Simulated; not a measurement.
# Zn3N: from a guess to a relaxed structure, part 3 of 4

The task: take a trial cell of Zn3N to zero force and stress.

DFT PBE, scalar-relativistic, plane waves, PAW. Earlier steps stand in the parts before.

## Step 6: Relaxation on the finer mesh

The end of the coarse run is made exact in the group found at a tolerance of 0.06 Å and reduced to its primitive cell.

Changes to input.yaml since step 5:

```diff
@@ -18,6 +18,6 @@
     - { symbol: Zn, position: [0.1948068819, 0.3896137638, 0.9225970536] }
-    - { symbol: "N", position: [0.0, 0.0, 0.5], spin: 1.0 }
-    - { symbol: "N", position: [0.0, 0.0, 0.0], spin: 1.0 }
-    - { symbol: "N", position: [0.6666666667, 0.3333333333, 0.25], spin: 1.0 }
-    - { symbol: "N", position: [0.3333333333, 0.6666666667, 0.75], spin: 1.0 }
+    - { symbol: "N", position: [0.0, 0.0, 0.5] }
+    - { symbol: "N", position: [0.0, 0.0, 0.0] }
+    - { symbol: "N", position: [0.6666666667, 0.3333333333, 0.25] }
+    - { symbol: "N", position: [0.3333333333, 0.6666666667, 0.75] }
 basis:
@@ -25,3 +25,3 @@
 kpoints:
-  mp_grid: { grid: [3, 3, 2] }
+  mp_grid: { grid: [6, 6, 4] }
 hamiltonian:
@@ -30,3 +30,2 @@
   occupations: { method: gaussian, width: 0.1 }
-  lower_state_search: "off"
 output:
@@ -35,4 +34,10 @@
   eigenvalues: true
-  populations: true
-magnetization:
-  spin_polarized: true
+  write_density: true
+  write_potential: true
+  elf: true
+  volumetric_format: npy
+relax:
+  adjacent_minimum: "off"
+  f_tol: 0.01
+  max_steps: 80
+  cell: { stress_tol: 0.05 }
```

The run is started by

```sh
$ dft run input.yaml --threads 1 --pin off --max-ram 2560MiB --backend cpu --events-out ev --progress --plain --runs-dir out
```

Log:

```text
Warning: RAYON_NUM_THREADS=1 ignored (pool sized by the plan → 1); use --threads N
[... 9 set-up lines as earlier in the session ...]
Crystal: 16 atoms, lattice volume = 293.409 Å³
Basis set: ecut = 420 eV, 5713 PW (Γ), exchange–correlation on 90×90×128 points (8 copies of the dense FFT grid, shifted against one another)
Bands: 99, of which v1, the nominal top of the filled ones, is band 82 counted from 1 (81 counted from 0)
[... 1 set-up line as earlier in the session ...]
Space group: P63/mmc (ITA 194), of the structure as read, at distance tolerance 6.6e-5 Å
k-points: 21 of 144
[... 8 set-up lines as earlier in the session ...]
SCF iter   1: F=—  HF=-41355.278860 eV  |F-HF|=—  |Δ(HF+E_count)|=         —  Δρ=6.73e-3  dr2=1.30e-1  ethr=1.77e-3  ⟨swp⟩=7.8  Hψ=9264  notcnv=0  defer=21
preconditioner: auto → LDOS  [metal: Δε(μ)=0.084 eV  Ē_g=9.912 eV  σ=0.100 eV  W_gap=0.42  n_scr=72 (ndim 8)  ℏωp=27.8 eV  f_vac=0.165  D(μ)=3.01/eV (n_scr^D=8)  β→1.0]
SCF iter   2: F=—  HF=-41355.261197 eV  |F-HF|=—  |Δ(HF+E_count)|=   1.77e-2  Δρ=2.76e-3  dr2=2.46e-2  ethr=7.90e-5  ⟨swp⟩=2.0  Hψ=4276  notcnv=0  defer=191
SCF iter   3: F=—  HF=-41355.257126 eV  |F-HF|=—  |Δ(HF+E_count)|=   4.07e-3  Δρ=1.14e-3  dr2=2.68e-3  ethr=1.50e-5  ⟨swp⟩=2.0  Hψ=3599  notcnv=0  defer=191
SCF iter   4: F=—  HF=-41355.256410 eV  |F-HF|=—  |Δ(HF+E_count)|=   7.16e-4  Δρ=5.21e-4  dr2=5.44e-4  ethr=1.63e-6  ⟨swp⟩=2.0  Hψ=3529  notcnv=0  defer=191
SCF iter   5: F=—  HF=-41355.256198 eV  |F-HF|=—  |Δ(HF+E_count)|=   2.12e-4  Δρ=1.06e-4  dr2=2.85e-5  ethr=3.31e-7  ⟨swp⟩=2.0  Hψ=3520  notcnv=0  defer=191
SCF iter   6: F=—  HF=-41355.256354 eV  |F-HF|=—  |Δ(HF+E_count)|=   1.56e-4  Δρ=2.74e-5  dr2=2.45e-6  ethr=1.74e-8  ⟨swp⟩=2.0  Hψ=3624  notcnv=0  defer=186
SCF iter   7: F=-41355.256355 eV  HF=-41355.256355 eV  |F-HF|=5.81e-8  |Δ(HF+E_count)|=   6.76e-7  Δρ=5.32e-6  dr2=5.30e-8  ethr=6.10e-11  ⟨swp⟩=13.4  Hψ=18782  notcnv=0
SCF 1 converged in 7 iterations: F = -41355.256355 eV  dr2 = 5.30e-8
relax step   1: F+E_penalty+E_count = -41355.25635490 eV  Δ(F+E_penalty+E_count) = +0.000e0 eV  max|allowed force component| = 2.531e-2 eV/Å  Δτ_max = 0.0000 Å  P = -0.124 GPa  Ω = 293.409 Å³  (7 SCF iters, dr2 threshold 1.00e-7 eV, accepted)
Crystal: 16 atoms, lattice volume = 293.025 Å³
Initial density: handed on by an earlier stage of this run
Initial wavefunctions: those handed on with the density
iter 1 solved again at ethr=2.97e-8 eV; its pass at ethr=3.10e-3 eV (dr2=4.87e-5 eV) is discarded
SCF iter   1: F=—  HF=-41355.257598 eV  |F-HF|=—  |Δ(HF+E_count)|=         —  Δρ=1.62e-4  dr2=4.67e-5  ethr=2.97e-8  ⟨swp⟩=3.0  Hψ=8875  notcnv=0
preconditioner: auto → LDOS  [metal: Δε(μ)=0.078 eV  Ē_g=9.893 eV  σ=0.100 eV  W_gap=0.38  n_scr=72 (ndim 8)  ℏωp=27.8 eV  f_vac=0.169  D(μ)=3.10/eV (n_scr^D=22)  β→1.0]
SCF iter   2: F=—  HF=-41355.257629 eV  |F-HF|=—  |Δ(HF+E_count)|=   3.05e-5  Δρ=5.22e-5  dr2=6.39e-6  ethr=2.85e-8  ⟨swp⟩=2.0  Hψ=3806  notcnv=0
SCF iter   3: F=—  HF=-41355.257628 eV  |F-HF|=—  |Δ(HF+E_count)|=   4.57e-7  Δρ=3.88e-5  dr2=2.57e-6  ethr=3.90e-9  ⟨swp⟩=2.0  Hψ=3806  notcnv=0
SCF iter   4: F=—  HF=-41355.257627 eV  |F-HF|=—  |Δ(HF+E_count)|=   1.22e-6  Δρ=7.09e-6  dr2=1.93e-7  ethr=1.57e-9  ⟨swp⟩=2.0  Hψ=3704  notcnv=0
SCF iter   5: F=-41355.257627 eV  HF=-41355.257627 eV  |F-HF|=5.73e-9  |Δ(HF+E_count)|=   3.59e-8  Δρ=1.56e-6  dr2=9.43e-9  ethr=4.78e-11  ⟨swp⟩=8.7  Hψ=13719  notcnv=0
SCF 2 converged in 5 iterations: F = -41355.257627 eV  dr2 = 9.43e-9
relax step   2: F+E_penalty+E_count = -41355.25762716 eV  Δ(F+E_penalty+E_count) = -1.272e-3 eV  max|allowed force component| = 1.206e-2 eV/Å  Δτ_max = 0.0024 Å  P = -0.062 GPa  Ω = 293.025 Å³  energy of the carried Pulay correction = +5.105e-4 eV  (5 SCF iters, dr2 threshold 7.84e-8 eV, accepted)
Crystal: 16 atoms, lattice volume = 292.647 Å³
iter 1 solved again at ethr=2.82e-8 eV; its pass at ethr=3.10e-3 eV (dr2=4.63e-5 eV) is discarded
SCF iter   1: F=—  HF=-41355.258222 eV  |F-HF|=—  |Δ(HF+E_count)|=         —  Δρ=1.58e-4  dr2=4.48e-5  ethr=2.82e-8  ⟨swp⟩=3.0  Hψ=8832  notcnv=0
preconditioner: auto → LDOS  [metal: Δε(μ)=0.078 eV  Ē_g=9.896 eV  σ=0.100 eV  W_gap=0.39  n_scr=72 (ndim 8)  ℏωp=27.8 eV  f_vac=0.168  D(μ)=3.14/eV (n_scr^D=22)  β→1.0]
SCF iter   2: F=—  HF=-41355.258258 eV  |F-HF|=—  |Δ(HF+E_count)|=   3.57e-5  Δρ=5.15e-5  dr2=6.37e-6  ethr=2.73e-8  ⟨swp⟩=2.0  Hψ=3806  notcnv=0
SCF iter   3: F=—  HF=-41355.258377 eV  |F-HF|=—  |Δ(HF+E_count)|=   1.19e-4  Δρ=3.99e-5  dr2=2.70e-6  ethr=3.88e-9  ⟨swp⟩=2.0  Hψ=3806  notcnv=0
SCF iter   4: F=—  HF=-41355.258376 eV  |F-HF|=—  |Δ(HF+E_count)|=   1.31e-6  Δρ=6.45e-6  dr2=1.81e-7  ethr=1.65e-9  ⟨swp⟩=2.0  Hψ=3693  notcnv=0
SCF iter   5: F=-41355.258376 eV  HF=-41355.258376 eV  |F-HF|=5.04e-9  |Δ(HF+E_count)|=   3.22e-8  Δρ=1.65e-6  dr2=9.89e-9  ethr=1.19e-11  ⟨swp⟩=6.3  Hψ=13779  notcnv=0
SCF 3 converged in 5 iterations: F = -41355.258376 eV  dr2 = 9.89e-9
relax step   3: F+E_penalty+E_count = -41355.25837583 eV  Δ(F+E_penalty+E_count) = -7.487e-4 eV  max|allowed force component| = 6.939e-5 eV/Å  Δτ_max = 0.0023 Å  P = +0.001 GPa  Ω = 292.647 Å³  energy of the carried Pulay correction = +1.014e-3 eV  (5 SCF iters, dr2 threshold 1.96e-8 eV, accepted)
Initial wavefunctions: pseudopotential atomic-orbital guess (no wavefunctions were taken with the density)
iter 1 solved again at ethr=4.24e-7 eV; its pass at ethr=3.10e-3 eV (dr2=6.96e-4 eV) is discarded
SCF iter   1: F=—  HF=-41355.257107 eV  |F-HF|=—  |Δ(HF+E_count)|=         —  Δρ=8.84e-6  dr2=5.40e-8  ethr=4.24e-7  ⟨swp⟩=3.0  Hψ=15004  notcnv=0
eigensolver tolerance schedule: the retry pair's looser diagonalisation over-reported the residual by 12881.75 of it (diagonalisation noise at an unbounded share of the residual, at the tolerance the schedule requests for it); recorded, not acted on — ethr = c·dr2/N_el stays at c = 1.0e-1
preconditioner: auto → LDOS  [metal: Δε(μ)=0.078 eV  Ē_g=9.896 eV  σ=0.100 eV  W_gap=0.39  n_scr=72 (ndim 8)  ℏωp=27.8 eV  f_vac=0.167  D(μ)=3.14/eV (n_scr^D=22)  β→1.0]
SCF iter   2: F=—  HF=-41355.257268 eV  |F-HF|=—  |Δ(HF+E_count)|=   1.61e-4  Δρ=1.31e-5  dr2=3.02e-7  ethr=3.29e-11  ⟨swp⟩=3.3  Hψ=5550  notcnv=0
SCF iter   3: F=—  HF=-41355.257268 eV  |F-HF|=—  |Δ(HF+E_count)|=   9.69e-8  Δρ=9.40e-6  dr2=1.41e-7  ethr=3.29e-11  ⟨swp⟩=3.1  Hψ=5176  notcnv=0
SCF iter   4: F=—  HF=-41355.257268 eV  |F-HF|=—  |Δ(HF+E_count)|=   6.54e-8  Δρ=2.95e-6  dr2=1.52e-8  ethr=3.29e-11  ⟨swp⟩=2.0  Hψ=3717  notcnv=0
SCF iter   5: F=—  HF=-41355.257268 eV  |F-HF|=—  |Δ(HF+E_count)|=   6.65e-9  Δρ=5.35e-7  dr2=4.56e-10  ethr=9.29e-12  ⟨swp⟩=2.0  Hψ=3636  notcnv=0
SCF iter   6: F=-41355.257268 eV  HF=-41355.257268 eV  |F-HF|=2.91e-11  |Δ(HF+E_count)|=  2.26e-10  Δρ=8.32e-8  dr2=1.13e-11  ethr=1.00e-12  ⟨swp⟩=7.9  Hψ=11571  notcnv=0
SCF 4 converged in 6 iterations: F = -41355.257268 eV  dr2 = 1.13e-11
relax step   4: F+E_penalty+E_count = -41355.25726768 eV  Δ(F+E_penalty+E_count) = +1.108e-3 eV  max|allowed force component| = 4.622e-5 eV/Å  Δτ_max = 0.0000 Å  P = -0.002 GPa  Ω = 292.647 Å³  stress off target by 1.62e-3 GPa  SCF on the basis re-selected at this cell (its energy is not comparable with the rows above)  (6 SCF iters)
basis re-selected at this cell: Δ(F+E_penalty+E_count) = +1.108e-3 eV, ΔP = -0.002 GPa vs the last step (what re-selecting the basis moved, of the pressure what is left beyond the Pulay correction that the steps carried, after the strain that the cell walked since its last selection, with what the two solves' SCF thresholds leave and, on support functions, any second-order correction that the steps lacked; it is no measure of the basis error at this ecutwfc). This SCF's stress stands 1.62e-3 GPa from its target on what of the cell is left free (relax.cell.stress_tol is 5.00e-2 GPa) and its largest allowed force component is 4.62e-5 eV/Å (relax.f_tol is 1.00e-2 eV/Å): within both
SCF converged after 6 iterations
Free energy (F): -41355.257268 eV
Harris-Foulkes:  -41355.257268 eV  (|F-HF|=2.91e-11)
Internal energy: -41355.241568 eV  (E = F + TS)
E sigma→0 (E₀):  -41355.249418 eV
Entropy (-TS):   -0.015700 eV (-0.981 meV/atom)
Fermi energy:    6.801649 eV
--- Per-component energies (eV) ---
  E_band       = -39.530484
  E_kinetic    = 2071.130284
  E_local      = -25497.396903  (includes V_loc(G=0)·N_el)
  E_nonlocal   = 7538.437260
  E_hartree    = 10788.451345
  E_xc         = -1879.451644
  E_vxc        = -918.880054  (∫ρ·V_xc dr)
  E_paw        = -22424.954993  (= ΣΔE_a)
  E_vpaw       = -4809.719048  (= ΣTr[D̂ρ^β])
  E_aug_tail   = -0.004161  (compensation charges beyond the density's cutoff)
  E_ewald      = -11951.452756
  E_smearing   = -0.015700  (= −TS)
  E_closure    = -0.000000  (closes the sum)
  Σ components = -41355.257268   (vs F -41355.257268, Δ=0.00e0)
--- Forces (eV/Å), atoms counted from 1 ---
  atom   1  Zn    -0.00000000     0.00003725    -0.00004622
  atom   2  Zn     0.00003226    -0.00001863    -0.00004622
  atom   3  Zn    -0.00003226    -0.00001863    -0.00004622
  atom   4  Zn     0.00003226     0.00001863     0.00004622
  atom   5  Zn    -0.00003226     0.00001863     0.00004622
  atom   6  Zn     0.00000000    -0.00003725     0.00004622
  atom   7  Zn     0.00000000     0.00003725     0.00004622
  atom   8  Zn     0.00003226    -0.00001863     0.00004622
  atom   9  Zn    -0.00003226    -0.00001863     0.00004622
  atom  10  Zn     0.00003226     0.00001863    -0.00004622
  atom  11  Zn    -0.00003226     0.00001863    -0.00004622
  atom  12  Zn    -0.00000000    -0.00003725    -0.00004622
  atom  13  N      0.00000000     0.00000000     0.00000000
  atom  14  N      0.00000000     0.00000000     0.00000000
  atom  15  N     -0.00000000     0.00000000     0.00000000
  atom  16  N      0.00000000    -0.00000000     0.00000000
  max |Σ_I F_I| component: 4.91e-18 eV/Å
--- Stress (GPa, compression-positive) ---
       -0.001461       0.000000       0.000000
       -0.000000      -0.001461       0.000000
        0.000000       0.000000      -0.001618
  P = ⅓ Tr σ = -0.0015 GPa (-0.015 kbar)
--- Band table (eV; the first three rows and the last of 21) ---
  k-point 0: bands = ["-8.6360", "-8.2823", "-8.1894", "-7.8441", "-1.8291", "-1.7873", "-1.7873", "-1.5711", "-1.5711", "-1.5228", "-1.4112", "-1.2082", "-1.2082", "-1.1955", "-1.1802", "-1.1802", "-1.1269", "-1.1269", "-1.1055", "-1.0769", "-0.9918", "-0.9918", "-0.9632", "-0.9449", "-0.9177", "-0.8877", "-0.8877", "-0.8876", "-0.8811", "-0.8612", "-0.7952", "-0.7952", "-0.7388", "-0.7388", "-0.7130", "-0.6799", "-0.6799", "-0.5813", "-0.5813", "-0.5629", "-0.5629", "-0.5127", "-0.5127", "-0.4108", "-0.4108", "-0.3949", "-0.3442", "-0.3334", "-0.3334", "-0.3239", "-0.3143", "-0.3143", "-0.3003", "-0.3003", "-0.2791", "-0.2769", "-0.2769", "-0.2627", "-0.2627", "-0.2577", "-0.1853", "-0.1853", "0.0460", "0.1158", "0.1310", "1.8225", "1.8335", "1.8335", "2.0010", "2.0931", "2.0931", "2.3488", "2.3488", "2.9499", "3.1597", "3.1597", "3.9406", "4.9721", "4.9721", "5.3976", "6.0023", "6.0023", "6.2591", "7.4115", "7.6061", "8.5739", "9.1964", "9.1964", "9.2007", "9.2007", "9.5260", "9.5260", "11.3176", "11.5716", "11.5972", "11.5972", "11.6141", "11.6141", "11.6493"]
  k-point 1: bands = ["-8.6059", "-8.3944", "-8.0784", "-7.8729", "-1.8039", "-1.7616", "-1.7616", "-1.6181", "-1.6115", "-1.6115", "-1.3198", "-1.2041", "-1.2041", "-1.1921", "-1.1844", "-1.1844", "-1.1112", "-1.1027", "-1.1027", "-1.0975", "-1.0121", "-1.0121", "-0.9532", "-0.9357", "-0.9135", "-0.8927", "-0.8923", "-0.8770", "-0.8714", "-0.8714", "-0.8110", "-0.8110", "-0.7216", "-0.7216", "-0.6835", "-0.6835", "-0.6759", "-0.5801", "-0.5801", "-0.5686", "-0.5686", "-0.4908", "-0.4908", "-0.4403", "-0.4157", "-0.4157", "-0.3881", "-0.3528", "-0.3377", "-0.3377", "-0.3277", "-0.3277", "-0.2966", "-0.2966", "-0.2810", "-0.2810", "-0.2745", "-0.2600", "-0.2509", "-0.2509", "-0.1967", "-0.1967", "0.1179", "0.1287", "0.2578", "1.2338", "1.8678", "1.8678", "2.0487", "2.0487", "2.4419", "2.4419", "2.6897", "2.9941", "2.9941", "3.0538", "3.7930", "4.6652", "5.1853", "5.1853", "5.9026", "5.9026", "6.9639", "7.5531", "7.6225", "8.5375", "9.2068", "9.2068", "9.2168", "9.2168", "9.6409", "9.6409", "10.6346", "10.8703", "10.8703", "11.0221", "11.5942", "11.5942", "11.6117"]
  k-point 2: bands = ["-8.5204", "-8.5204", "-7.9554", "-7.9554", "-1.7303", "-1.7303", "-1.6933", "-1.6933", "-1.6933", "-1.6933", "-1.2219", "-1.2219", "-1.1944", "-1.1944", "-1.1944", "-1.1944", "-1.1198", "-1.1198", "-1.0553", "-1.0553", "-1.0553", "-1.0553", "-0.9297", "-0.9297", "-0.9032", "-0.9032", "-0.9029", "-0.9029", "-0.8405", "-0.8405", "-0.8405", "-0.8405", "-0.6970", "-0.6970", "-0.6970", "-0.6970", "-0.5820", "-0.5820", "-0.5759", "-0.5759", "-0.5759", "-0.5759", "-0.4451", "-0.4451", "-0.4451", "-0.4451", "-0.3712", "-0.3712", "-0.3417", "-0.3417", "-0.3417", "-0.3417", "-0.2889", "-0.2889", "-0.2889", "-0.2889", "-0.2662", "-0.2662", "-0.2239", "-0.2239", "-0.2239", "-0.2239", "0.1233", "0.1233", "0.6822", "0.6822", "1.9544", "1.9544", "1.9544", "1.9544", "2.6861", "2.6861", "2.6861", "2.6861", "3.2506", "3.2506", "3.7856", "3.7856", "5.5943", "5.5943", "5.5943", "5.5943", "7.4776", "7.4776", "8.1698", "8.1698", "9.2336", "9.2336", "9.2336", "9.2336", "10.0553", "10.0553", "10.0553", "10.0553", "10.3869", "10.3869", "11.5790", "11.5790", "11.5790"]
  k-point 20: bands = ["-8.3062", "-8.3062", "-8.1585", "-8.1585", "-2.1989", "-2.1989", "-1.3793", "-1.3793", "-1.3065", "-1.3065", "-1.2848", "-1.2848", "-1.1587", "-1.1587", "-1.0920", "-1.0920", "-1.0705", "-1.0705", "-1.0605", "-1.0605", "-0.9999", "-0.9999", "-0.9742", "-0.9742", "-0.9483", "-0.9483", "-0.8498", "-0.8498", "-0.7993", "-0.7993", "-0.7010", "-0.7010", "-0.6967", "-0.6967", "-0.6775", "-0.6775", "-0.6319", "-0.6319", "-0.6123", "-0.6123", "-0.5942", "-0.5942", "-0.5670", "-0.5670", "-0.4690", "-0.4690", "-0.4159", "-0.4159", "-0.3615", "-0.3615", "-0.3185", "-0.3185", "-0.3093", "-0.3093", "-0.3019", "-0.3019", "-0.2498", "-0.2498", "-0.2095", "-0.2095", "-0.1783", "-0.1783", "-0.1543", "-0.1543", "0.3757", "0.3757", "1.0493", "1.0493", "1.8268", "1.8268", "2.1204", "2.1204", "3.4040", "3.4040", "3.9838", "3.9838", "4.7174", "4.7174", "5.3928", "5.3928", "6.3279", "6.3279", "7.6803", "7.6803", "8.1547", "8.1547", "8.9286", "8.9286", "9.2619", "9.2619", "9.7720", "9.7720", "10.1929", "10.1929", "10.9661", "10.9661", "11.5383", "11.5383", "12.1250"]
--- Relaxed structure (3 steps of the walk, 3 accepted, 1 SCFs on fresh bases) ---
  F+E_penalty+E_count = -41355.25726768 eV   max|allowed force component| = 4.622e-5 eV/Å   (the final SCF, on the basis selected at the relaxed cell)
  cell:  # Å, volume = 292.6470 Å³
    - [6.097224096415286, 0.0, 0.0]
    - [-3.048612048207643, 5.280350960062258, 0.0]
    - [0.0, 0.0, 9.089689767605234]
  atoms:
    - { symbol: Zn, position: [0.805384658133759, 0.6107693162675181, 0.42212743210435877] }
    - { symbol: Zn, position: [0.8053846581337591, 0.1946153418662409, 0.42212743210435877] }
    - { symbol: Zn, position: [0.38923068373248193, 0.1946153418662409, 0.42212743210435877] }
    - { symbol: Zn, position: [0.6107693162675181, 0.8053846581337589, 0.5778725678956412] }
    - { symbol: Zn, position: [0.19461534186624088, 0.8053846581337589, 0.5778725678956412] }
    - { symbol: Zn, position: [0.1946153418662409, 0.3892306837324818, 0.5778725678956412] }
    - { symbol: Zn, position: [0.805384658133759, 0.6107693162675181, 0.07787256789564119] }
    - { symbol: Zn, position: [0.8053846581337591, 0.1946153418662409, 0.07787256789564119] }
    - { symbol: Zn, position: [0.38923068373248193, 0.1946153418662409, 0.07787256789564119] }
    - { symbol: Zn, position: [0.6107693162675181, 0.8053846581337589, 0.9221274321043588] }
    - { symbol: Zn, position: [0.19461534186624088, 0.8053846581337589, 0.9221274321043588] }
    - { symbol: Zn, position: [0.1946153418662409, 0.3892306837324818, 0.9221274321043588] }
    - { symbol: N, position: [-2.564747597699696e-21, -5.129495195399401e-21, 0.49999999999999994] }
    - { symbol: N, position: [-2.5647475976996948e-21, -5.129495195399403e-21, 2.9784997072901803e-21] }
    - { symbol: N, position: [0.6666666666666667, 0.33333333333333326, 0.24999999999999997] }
    - { symbol: N, position: [0.3333333333333333, 0.6666666666666667, 0.75] }
```

Wall time 2.9 min (1 thread of Arm Neoverse V1, shared host); peak memory 0.81 GiB.

The steps of the relaxation:

```csv
step,E - E(step 1) (eV/cell),largest force component (eV/Å),pressure (GPa),volume (Å³)
1,0.0000,0.0253,-0.12,293.41
2,-0.0013,0.0121,-0.06,293.03
3,-0.0020,0.0001,0.00,292.65
4,-0.0009,0.0000,0.00,292.65
```

Step 1 is the start. Step 4 repeats the geometry before it on a plane-wave basis chosen anew for that cell, so its energy need not be comparable with the rows above.

|  | before | after | change |
| --- | --- | --- | --- |
| a (Å) | 6.102 | 6.097 | -0.1 % |
| b (Å) | 6.102 | 6.097 | -0.1 % |
| c (Å) | 9.100 | 9.090 | -0.1 % |
| volume (Å³/atom) | 18.34 | 18.29 | -0.3 % |
| shortest distance (Å) | 2.147 | 2.143 | -0.2 % |
| space group (0.01 Å) | P6_3/mmc | P6_3/mmc | same |

The run keeps the 24 symmetry operations of the start, so it could not have lowered the symmetry.

Density in a lattice plane of the grid's cell (edges 6.10 and 9.09 Å, at 0.195 of the third edge), which holds Zn.

Values in e/Å³, 12 rows by 8 columns:
```
 0.21  0.33  0.15  0.08  0.06  0.05  0.07  0.10
 0.07  0.09  0.05  0.02  0.02  0.01  0.02  0.03
 0.03  0.03  0.02  0.01  0.01  0.01  0.01  0.01
 0.07  0.09  0.05  0.02  0.02  0.01  0.02  0.03
 0.21  0.33  0.15  0.08  0.06  0.05  0.07  0.10
 0.31  0.40  0.32  0.99  0.35  0.18  0.73  0.65
 0.21  0.16  0.57 35.51  1.53  0.32 13.71  7.40
 0.07  0.04  0.14  0.70  0.39  0.36  0.56  0.43
 0.03  0.02  0.04  0.12  0.45  0.82  0.25  0.08
 0.07  0.04  0.14  0.70  0.39  0.36  0.56  0.43
 0.21  0.16  0.57 35.51  1.53  0.32 13.71  7.40
 0.31  0.40  0.32  0.99  0.35  0.18  0.73  0.65
```
Columns run along the first of these edges and rows up along the second, over one cell in 8 and 12 even steps from the bottom left corner. Atoms in the plane (fractional): Zn at (0.81, 0.42), Zn at (0.39, 0.42), Zn at (0.81, 0.08), Zn at (0.39, 0.08).

ELF in the same plane.

Values, 12 rows by 8 columns:
```
0.17 0.17 0.20 0.25 0.25 0.24 0.26 0.23
0.13 0.14 0.12 0.08 0.06 0.05 0.07 0.09
0.05 0.06 0.03 0.02 0.01 0.01 0.01 0.02
0.13 0.14 0.12 0.08 0.06 0.05 0.07 0.09
0.17 0.17 0.20 0.25 0.25 0.24 0.26 0.23
0.30 0.36 0.21 0.16 0.21 0.30 0.18 0.20
0.17 0.27 0.16 0.00 0.12 0.23 0.01 0.02
0.13 0.10 0.15 0.15 0.22 0.41 0.15 0.17
0.05 0.03 0.08 0.22 0.70 0.78 0.48 0.14
0.13 0.10 0.15 0.15 0.22 0.41 0.15 0.17
0.17 0.27 0.16 0.00 0.12 0.23 0.01 0.02
0.30 0.36 0.21 0.16 0.21 0.30 0.18 0.20
```
Columns run along the first of these edges and rows up along the second, over one cell in 8 and 12 even steps from the bottom left corner. Atoms in the plane (fractional): Zn at (0.81, 0.42), Zn at (0.39, 0.42), Zn at (0.81, 0.08), Zn at (0.39, 0.08).

Both are smooth fields of the valence electrons: close to the nuclei they are not physical.

The highest ELF values outside the cores: 0.84 in the shell around N, 0.6 Å from N; 0.52 between the atoms, 1.7 Å from Zn.

[end of part 3 of 4]
